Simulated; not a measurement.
# Ge: what changed settings do, part 2 of 2

The task: vary one input for Ge at random, run each variation, and where one fails, undo its changes one group at a time.

DFT PBE, scalar-relativistic, plane waves, PAW for the reference; the trials change it, as their inputs show.

These settings were drawn at random to show what each does; none of the numbers is a converged property of the crystal.

The input of step 2, to which the differences refer:

```yaml
crystal:
  lattice:
    - [-2.495898, 2.650863, 1.436947]
    - [2.495898, -2.650863, 1.436947]
    - [2.495898, 2.650863, -1.436947]
  atoms:
    - { symbol: Ge, position: [0.185943, 0.935943, 0.25] }
    - { symbol: Ge, position: [0.814057, 0.064057, 0.75] }
basis:
  ecutwfc: 420
kpoints:
  mp_grid: { grid: [6, 6, 6] }
hamiltonian:
  xc: pbe
scf:
  occupations: { method: gaussian, width: 0.1 }
output:
  forces: true
  stress: true
  eigenvalues: true
```

## (9) Trial 7

File input.yaml:

```yaml
crystal:
  lattice:
    - [-2.5287425297, 2.6857467767, 1.4558563658]
    - [2.5287425297, -2.6857467767, 1.4558563658]
    - [2.5287425297, 2.6857467767, -1.4558563658]
  atoms:
    - { symbol: Ge, position: [0.185943, 0.935943, 0.25] }
    - { symbol: Ge, position: [0.814057, 0.064057, 0.75] }
basis:
  ecutwfc: 420
kpoints:
  mp_grid: { grid: [6, 6, 6] }
hamiltonian:
  xc: pbe
scf:
  occupations: { method: gaussian, width: 0.1 }
  max_iter: 30
  convergence: { dr2_threshold: "1e-9 eV" }
output:
  forces: true
  stress: true
  eigenvalues: true
```

Launch:

```sh
$ dft run input.yaml --threads 1 --pin off --max-ram 1331MiB --backend cpu --events-out ev --progress --plain --runs-dir out
```

What it wrote, shortened:

```text
Warning: output.stress: scf.convergence.dr2_threshold = 1e-9 eV is looser than the 2e-10 eV advised for a printed stress (1e-10 eV for each atom of the cell: 2). What an SCF threshold leaves in a stress goes as its square root, and in the free energy as the threshold itself, and one [...]
Warning: RAYON_NUM_THREADS=1 ignored (pool sized by the plan → 1); use --threads N
[...]
Pseudopotentials: kind: paw
Pseudopotential: Ge, paw, valence charge 14, recommended cutoff 420 eV (normal), Ge.paw
Functional definition: PBE
[...]
Crystal: 2 atoms, lattice volume = 39.550 Å³
Basis set: ecut = 420 eV, 781 PW (Γ), exchange–correlation on 54×54×54 points (8 copies of the dense FFT grid, shifted against one another)
Bands: 18, of which v1, the nominal top of the filled ones, is band 14 counted from 1 (13 counted from 0)
Symmetry: 8 space group operations
Space group: Imma (ITA 74), of the structure as read, at distance tolerance 3.4e-5 Å
k-points: 46 of 216
[...]
SCF iter   1: F=—  HF=-8589.503941 eV  |F-HF|=—  |Δ(HF+E_count)|=         —  Δρ=1.17e-3  dr2=3.69e-4  ethr=1.77e-3  ⟨swp⟩=5.1  Hψ=3411  notcnv=0
[...]
SCF iter   6: F=-8589.503571 eV  HF=-8589.503571 eV  |F-HF|=2.24e-10  |Δ(HF+E_count)|=   5.86e-9  Δρ=7.54e-7  dr2=1.33e-10  ethr=3.57e-12  ⟨swp⟩=4.4  Hψ=2576  notcnv=0
[...]
SCF converged after 6 iterations
Free energy (F): -8589.503571 eV
[...]
E sigma→0 (E₀):  -8589.501779 eV
Entropy (-TS):   -0.003585 eV (-1.792 meV/atom)
Fermi energy:    10.387930 eV
[...]
--- Forces (eV/Å), atoms counted from 1 ---
  atom   1  Ge     0.00000000     0.00000000    -0.01520525
  atom   2  Ge     0.00000000     0.00000000     0.01520525
[...]
--- Stress (GPa, compression-positive) ---
       -2.810399       0.000000       0.000000
        0.000000       3.164850       0.000000
        0.000000       0.000000      -3.090194
  P = ⅓ Tr σ = -0.9119 GPa (-9.119 kbar)
--- Band table (eV; the first three rows and the last of 46) ---
  k-point 0: bands = ["-14.4587", "-14.4004", "-14.3998", "-14.3865", "-14.3671", "-14.3286", "-14.2813", "-14.2727", "-14.2440", "-14.1799", "-2.5405", "6.2728", "7.9955", "8.4348", "13.7796", "16.9669", "17.1331", "17.8254"]
[...]
```

It took 7.4 s on 1 thread of an x86-64 CPU, shared host; peak memory 0.33 GiB.

The run converges in 6 SCF iterations on 46 irreducible k-points: energy 2.17 meV per atom below the reference, pressure -0.91 GPa, largest force 0.015 eV/Å, no gap on the mesh. It warns that the typed SCF threshold is loose for the stress.

## (10) Trial 8

input.yaml, as its differences from that of step 2:

```diff
@@ -11,3 +11,3 @@
 kpoints:
-  mp_grid: { grid: [6, 6, 6] }
+  mp_grid: { grid: [2, 2, 2], shift: [0.5, 0.5, 0.5] }
 hamiltonian:
@@ -15,3 +15,5 @@
 scf:
-  occupations: { method: gaussian, width: 0.1 }
+  occupations: { method: tetrahedron }
+  max_iter: 80
+  convergence: { dr2_threshold: "1e-5 eV" }
 output:
```

Launch:

```sh
$ dft run input.yaml --threads 1 --pin off --max-ram 1331MiB --backend cpu --events-out ev --progress --plain --runs-dir out
```

What it wrote, shortened:

```text
Warning: output.forces, output.stress, relax.cell or npt_langevin: where a Kohn–Sham band that disperses or a degenerate level is filled in part under the method tetrahedron, the forces or the stress that this run publishes need not agree with its energy (scf.occupations.method in the [...]
Warning: scf.convergence.dr2_threshold = 1e-5 eV is looser than this run's default, which is 1e-7 eV or tighter. The error in the forces grows as the threshold's square root, so leave the key out unless less accurate forces are enough
Warning: output.stress: scf.convergence.dr2_threshold = 1e-5 eV is looser than the 2e-10 eV advised for a printed stress (1e-10 eV for each atom of the cell: 2). What an SCF threshold leaves in a stress goes as its square root, and in the free energy as the threshold itself, and one [...]
Warning: RAYON_NUM_THREADS=1 ignored (pool sized by the plan → 1); use --threads N
band count auto-derived: 21 (N_el = 28.0; filled up to band 14; 18 by the electrons, moments and atoms)
[...]
Pseudopotentials: kind: paw
Pseudopotential: Ge, paw, valence charge 14, recommended cutoff 420 eV (normal), Ge.paw
Functional definition: PBE
[...]
Crystal: 2 atoms, lattice volume = 38.029 Å³
Basis set: ecut = 420 eV, 765 PW (Γ), exchange–correlation on 54×54×54 points (8 copies of the dense FFT grid, shifted against one another)
Bands: 21, of which v1, the nominal top of the filled ones, is band 14 counted from 1 (13 counted from 0)
Symmetry: 8 space group operations
Space group: Imma (ITA 74), of the structure as read, at distance tolerance 3.4e-5 Å
k-points: 4 of 8
[...]
SCF iter   1: F=—  HF=-8591.120059 eV  |F-HF|=—  |Δ(HF+E_count)|=         —  Δρ=6.31e-3  dr2=1.86e-2  ethr=1.77e-3  ⟨swp⟩=6.2  Hψ=375  notcnv=0
[...]
SCF iter   6: F=-8591.119878 eV  HF=-8591.119878 eV  |F-HF|=4.67e-8  |Δ(HF+E_count)|=   4.78e-5  Δρ=2.33e-5  dr2=1.58e-7  ethr=1.01e-8  ⟨swp⟩=2.0  Hψ=289  notcnv=0
[...]
SCF converged after 6 iterations
Stability not checked: this state was not tested for a lower state beside it, because cold or Methfessel-Paxton smearing, or corrected tetrahedra, fill the levels in a way that the test cannot read (fill_not_monotonic; see scf.lower_state_search)
Free energy (F): -8591.119878 eV
[...]
E sigma→0 (E₀):  -8591.119878 eV
Entropy (-TS):   -0.072216 eV (-36.108 meV/atom)
Fermi energy:    10.902836 eV
[...]
--- Forces (eV/Å), atoms counted from 1 ---
  atom   1  Ge     0.00000000     0.00000000     0.06868360
  atom   2  Ge     0.00000000     0.00000000    -0.06868360
[...]
--- Stress (GPa, compression-positive) ---
        2.829748       0.000000       0.000000
        0.000000      -4.606729       0.000000
        0.000000       0.000000     -13.356975
  P = ⅓ Tr σ = -5.0447 GPa (-50.447 kbar)
--- Band table (eV) ---
[... band rows left out ...]
[...]
```

Wall time 2.2 s (1 thread of an x86-64 CPU, shared host); peak memory 0.28 GiB.

The run converges in 6 SCF iterations on 4 irreducible k-points: energy 811 meV per atom below the reference, pressure -5.04 GPa, largest force 0.069 eV/Å, no gap on the mesh. It warns that the SCF threshold is loose for the forces; that forces and stress under tetrahedra may miss the energy's slope; that the typed SCF threshold is loose for the stress.

## (11) The trials side by side

This closing draws on all 2 parts.

```
trial                                                                                                                                        keys drawn  first outcome  set back  last run, energy against the reference (per atom)  its CPU time
    1  the structure, the wavefunction cutoff, the k-points, the occupations, the density cutoff, the search for lower states, the task, the functional      converged      none                                                n/a         1.7 s
    2                                                                                                            the SCF limits, the k-points, the task      converged      none                                           -181 meV          28 s
    3                                                                                               the dispersion correction, the k-points, the solver      converged      none                                                n/a         5.7 s
    4                                                 the structure, the dispersion correction, the wavefunction cutoff, the density cutoff, the solver      converged      none                                                n/a         4.8 s
    5                                                                            the charge, the dispersion correction, the SCF limits, the occupations      converged      none                                                n/a         4.2 s
    6                                                               the structure, the charge, the wavefunction cutoff, the occupations, the functional      converged      none                                                n/a         4.4 s
    7                                                                                                                     the structure, the SCF limits      converged      none                                          -2.17 meV           4 s
    8                                                                                                     the SCF limits, the k-points, the occupations      converged      none                                           -811 meV         1.2 s
```

Of the 8 drawn inputs in this table 8 converged at once. Energies (at zero smearing) are compared only where functional, U, dispersion, potentials, charge, fields and number of atoms are the reference's. The inputs are trials, many of them unsound on purpose. Their numbers show the effect of the settings and aren't properties of the material.
